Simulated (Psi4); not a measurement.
# wB97X/def2-SVPD (core potential) run of CH3I (methyl iodide)

What is the vertical electron affinity of CH3I (methyl iodide) at wB97X/def2-SVPD (core potential)? 

The results are computed with Psi4 1.11.

1 further run of the same task is left out (it didn't finish).

**Measured values to compare with.**

NIST CCCBDB quotes, for the gas: dipole moment 1.62 D.

The runs below are set against these values where they give the same quantity.

### 1 The molecule

CH3I: 5 atoms, total charge 0, spin state singlet. SMILES: `CI`. The shape is that of a PBE0-D4/def2-TZVP optimisation.

Bond lengths: C1–I2 2.129 Å, C1–H3 1.086 Å, C1–H4 1.086 Å, C1–H5 1.086 Å. Angles: I2–C1–H3 107.7°, I2–C1–H4 107.7°, I2–C1–H5 107.7°, H3–C1–H4 111.2°, H3–C1–H5 111.2°, H4–C1–H5 111.2°.

### 2 Energy and forces at wB97X/def2-SVPD (core potential)

ch3i.xyz

```xyz
5
CH3I
C     -0.044100    -0.162730     0.153180
I      0.368060     1.358130    -1.278460
H      0.760650    -0.889590     0.103440
H     -0.088230     0.307420     1.130650
H     -0.996380    -0.613220    -0.108810
```

ch3i.py

```python
import psi4

psi4.set_memory('2200 MB')
psi4.set_num_threads(1)
psi4.set_output_file('psi4.out', False)

with open('ch3i.xyz') as f:
    atoms = ''.join(f.readlines()[2:])
geom = psi4.geometry('0 1\n' + atoms + 'symmetry c1')

psi4.set_options({
    'basis': 'def2-SVPD',
    'puream': True,
    'e_convergence': 1e-09,
    'd_convergence': 1e-08,
    'scf_type': 'pk',
    'dft_radial_points': 99,
    'dft_spherical_points': 590,
})

energy_value, wavefunction = psi4.gradient('WB97X', molecule=geom, return_wfn=True)
psi4.oeprop(wavefunction, 'MULLIKEN_CHARGES', 'QUADRUPOLE', 'WIBERG_LOWDIN_INDICES')
print('gradient / Eh bohr^-1')
print(energy_value.np.round(6))
print(f'energy = {wavefunction.energy():.10f} Eh')
```

Started as:

```
python ch3i.py
```

psi4.out:

```text
[...]
    !!!  WARNING: ECP capability is in beta. Please check occupations closely.  !!!
[...]
  Running in c1 symmetry.
[...]
  Nuclear repulsion =   61.822912910671484
[...]
  Multiplicity = 1
[...]
  Nalpha       = 17
  Nbeta        = 17
[...]
    Number of basis functions: 79
[...]
   @RKS iter   1:  -337.27681553726046   -2.33594e+00   9.55842e-03 DIIS/ADIIS
[...]
   @RKS iter  11:  -337.61552267223749   -4.17799e-11   8.56220e-09 DIIS
[...]
    Orbital Energies [Eh]
    ---------------------
    Doubly Occupied:
       1A    -10.321059     2A     -6.941641     3A     -4.977748
       4A     -4.961887     5A     -4.961887     6A     -2.032818
       7A     -2.027987     8A     -2.027987     9A     -2.014740
      10A     -2.014740    11A     -0.884981    12A     -0.762367
      13A     -0.551932    14A     -0.551929    15A     -0.455757
      16A     -0.350981    17A     -0.350981
[...]
  @RKS Final Energy:  -337.61552267223749
   => Energetics <=
    Nuclear Repulsion Energy =             61.8229129106714836
    One-Electron Energy =                -693.6573793494619622
    Two-Electron Energy =                 314.1573557848662404
    DFT Exchange-Correlation Energy =     -19.9384120183132403
    Empirical Dispersion Energy =           0.0000000000000000
    VV10 Nonlocal Energy =                  0.0000000000000000
    Total Energy =                       -337.6155226722374891
[...]
  -Total Gradient:
     Atom            X                  Y                   Z
    ------   -----------------  -----------------  -----------------
       1       -0.001289867306    -0.004768072411     0.004479346680
       2       -0.000867132653    -0.003198875319     0.003011637963
       3       -0.003708624588     0.004799361327    -0.000847045347
       4        0.000537633863    -0.001186081993    -0.005979261658
       5        0.005078153170     0.003418080458     0.000212186877
[...]
 Multipole Moments:
 ------------------------------------------------------------------------------------
     Multipole            Electronic (a.u.)      Nuclear  (a.u.)        Total (a.u.)
 ------------------------------------------------------------------------------------
 L = 1.  Multiply by 2.5417464519 to convert [e a0] to [Debye]
 Dipole X            :          4.3530116           -4.4814188           -0.1284072
 Dipole Y            :         16.0624811          -16.5362928           -0.4738117
 Dipole Z            :        -15.1202264           15.5662439            0.4460175
 Magnitude           :                                                    0.6632628
 L = 2.  Multiply by 1.3450342976 to convert [e a0^2] to [Debye ang]
 Quadrupole XX       :        -36.4064543           10.5742124          -25.8322419
 Quadrupole XY       :        -17.2966130           17.8785650            0.5819520
[...]
  Mulliken Charges: (a.u.)
   Center  Symbol    Alpha    Beta     Spin     Total
       1     C     3.06903  3.06903  0.00000 -0.13807
       2     I    12.46597 12.46597  0.00000  0.06806
       3     H     0.48832  0.48832  0.00000  0.02335
       4     H     0.48833  0.48833  0.00000  0.02333
       5     H     0.48834  0.48834  0.00000  0.02332
   Total alpha = 17.00000, Total beta = 17.00000, Total charge =  0.00000
  Wiberg Bond Indices using Orthogonal Lowdin Orbitals:
[...]
```

The script printed:

```text
gradient / Eh bohr^-1
[[-0.00129  -0.004768  0.004479]
 [-0.000867 -0.003199  0.003012]
 [-0.003709  0.004799 -0.000847]
 [ 0.000538 -0.001186 -0.005979]
 [ 0.005078  0.003418  0.000212]]
energy = -337.6155226722 Eh
```

Run time: 30 s. Hardware: 1 thread of AMD EPYC 7R43 (Zen 3), shared host; peak memory 0.92 GiB.

### 3 The doublet anion: the energy at U-wB97X/def2-SVPD (core potential)

job.dat

```
memory 2200 mb

molecule {
  -1 2
  C     -0.044100    -0.162730     0.153180
  I      0.368060     1.358130    -1.278460
  H      0.760650    -0.889590     0.103440
  H     -0.088230     0.307420     1.130650
  H     -0.996380    -0.613220    -0.108810
  symmetry c1
  no_reorient
  no_com
}

set globals {
  basis                def2-SVPD
  reference            uks
  puream               true
  e_convergence        1e-09
  d_convergence        1e-08
  scf_type             pk
  dft_radial_points    99
  dft_spherical_points 590
  maxiter              100
}

e, wfn = energy("wb97x", return_wfn=True)
oeprop(wfn, "LOWDIN_CHARGES", "MAYER_INDICES", "WIBERG_LOWDIN_INDICES", title="WB97X")
```

Started as:

```
psi4 -i job.dat -o job.out -n 1
```

job.out:

```text
[...]
    !!!  WARNING: ECP capability is in beta. Please check occupations closely.  !!!
[...]
  Running in c1 symmetry.
[...]
  Nuclear repulsion =   61.822912910671484
[...]
  Multiplicity = 2
[...]
  Nalpha       = 18
  Nbeta        = 17
[...]
    Number of basis functions: 79
[...]
   @UKS iter   1:  -336.97908667580879   -2.06403e+00   1.20660e-02 ADIIS/DIIS
[...]
   @UKS iter  15:  -337.58057103161570   -9.15179e-12   6.48975e-09 DIIS
[...]
   @S^2 Observed:                7.542579131E-01
[...]
    Orbital Energies [Eh]
    ---------------------
    Alpha Occupied:
       1A    -10.097377     2A     -6.737918     3A     -4.771268
       4A     -4.759527     5A     -4.759527     6A     -1.826796
       7A     -1.823162     8A     -1.823162     9A     -1.813383
      10A     -1.813383    11A     -0.688024    12A     -0.569561
      13A     -0.358383    14A     -0.358381    15A     -0.271320
      16A     -0.160619    17A     -0.160619    18A      0.032206
    Alpha Virtual:
      19A      0.216259    20A      0.219515    21A      0.219516
      22A      0.234206    23A      0.291820    24A      0.322902
      25A      0.322906    26A      0.341769    27A      0.341787
[...]
  @UKS Final Energy:  -337.58057103161570
   => Energetics <=
    Nuclear Repulsion Energy =             61.8229129106714836
    One-Electron Energy =                -700.4698529849201805
    Two-Electron Energy =                 321.0761303529045563
    DFT Exchange-Correlation Energy =     -20.0097613102715428
    Empirical Dispersion Energy =           0.0000000000000000
    VV10 Nonlocal Energy =                  0.0000000000000000
    Total Energy =                       -337.5805710316157047
[...]
 Multipole Moments:
 ------------------------------------------------------------------------------------
     Multipole            Electronic (a.u.)      Nuclear  (a.u.)        Total (a.u.)
 ------------------------------------------------------------------------------------
 L = 1.  Multiply by 2.5417464519 to convert [e a0] to [Debye]
 Dipole X            :        -16.9946336           16.2760977           -0.7185359
 Dipole Y            :        -62.7096688           60.0582931           -2.6513758
 Dipole Z            :         59.0310351          -56.5352011            2.4958340
 Magnitude           :                                                    3.7115057
[...]
```

It took 38 s on 1 thread of AMD EPYC 7R43 (Zen 3), shared host; peak memory 0.93 GiB.

### 4 What came out

At wB97X/def2-SVPD (core potential):

| quantity | value |
| --- | --- |
| singlet CH3I: total energy | -337.61552 Eh |
| singlet CH3I: dipole moment | 1.69 D |
| singlet CH3I: HOMO energy | -9.55 eV |
| singlet CH3I: LUMO energy | 1.06 eV |
| singlet CH3I: HOMO–LUMO gap | 10.61 eV |
| singlet CH3I: largest force on an atom | 0.343 eV/Å |
| doublet anion: total energy | -337.58057 Eh |
| doublet anion: HOMO energy (highest over α and β) | 0.88 eV |
| doublet anion: LUMO energy (lowest over α and β) | 5.83 eV |
| doublet anion: ⟨S²⟩ | 0.754 |
| vertical electron affinity (to the doublet anion) | -0.951 eV |

**Reading.** The anion lies 0.95 eV (91.8 kJ/mol) above the neutral: the electron isn't bound at this level, and such a value depends on the basis. The largest force (singlet CH3I) is 0.34 eV/Å: the shape isn't a stationary point for this species at this level. Mulliken charges (singlet CH3I) run from -0.14 on C1 to +0.07 on I2; in a basis this large or diffuse they mean little. At wB97X/def2-SVPD: The measured dipole moment is 1.62 D (NIST CCCBDB); the computed value is 0.07 D (4 %) too high. The HOMO (doublet anion) lies at positive energy, 0.88 eV; only total energies tell whether the electron is bound.
